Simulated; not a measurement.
Crystal: CdHgSe2.

```xyz
4
Lattice="4.3642 0.0000 0.0000 0.0000 4.3642 0.0000 0.0000 0.0000 6.1592" Properties=species:S:1:pos:R:3 pbc="T T T"
Hg    0.0000    0.0000    0.0000
Cd    2.1821    2.1821    3.0796
Se    2.1821    0.0000    4.6009
Se    0.0000    2.1821    1.5583
```

The cell comes from a database or a generator and needn't be the stable form of this composition.

Base run:

```yaml
Program: an electronic-structure code
Functional: LDA
Potentials_or_basis: all-electron LAPW, scalar-relativistic
Cutoff: 245 eV
Density_cutoff: 981 eV
Basis_error_allowed: 0.002 eV/atom
k_mesh: 6 × 6 × 5
Occupations: fermi-dirac, width 0.05 eV
Spin: no spin polarisation
```

Its results: pressure -3.2 GPa; largest force 0.008 eV/Å.

**Question.** The run is repeated on the same cell with these changes: functional from LDA to PBEsol. What comes out?

**Answer.** Pressure -1.4 GPa; largest force 0.016 eV/Å.

PBEsol binds less tightly than LDA, so the same cell stands under more pressure.

Not every run made on this cell is shown here.

Wall time of the runs with 4 atoms in the input: LDA band structure, 1.8 min; PBEsol band structure, 2 min. They ran on 2 threads of Intel Xeon at 2.5 GHz (Skylake/Cascade Lake). Each time covers all that its run computed. The hosts were shared with other jobs. The program was a development build.
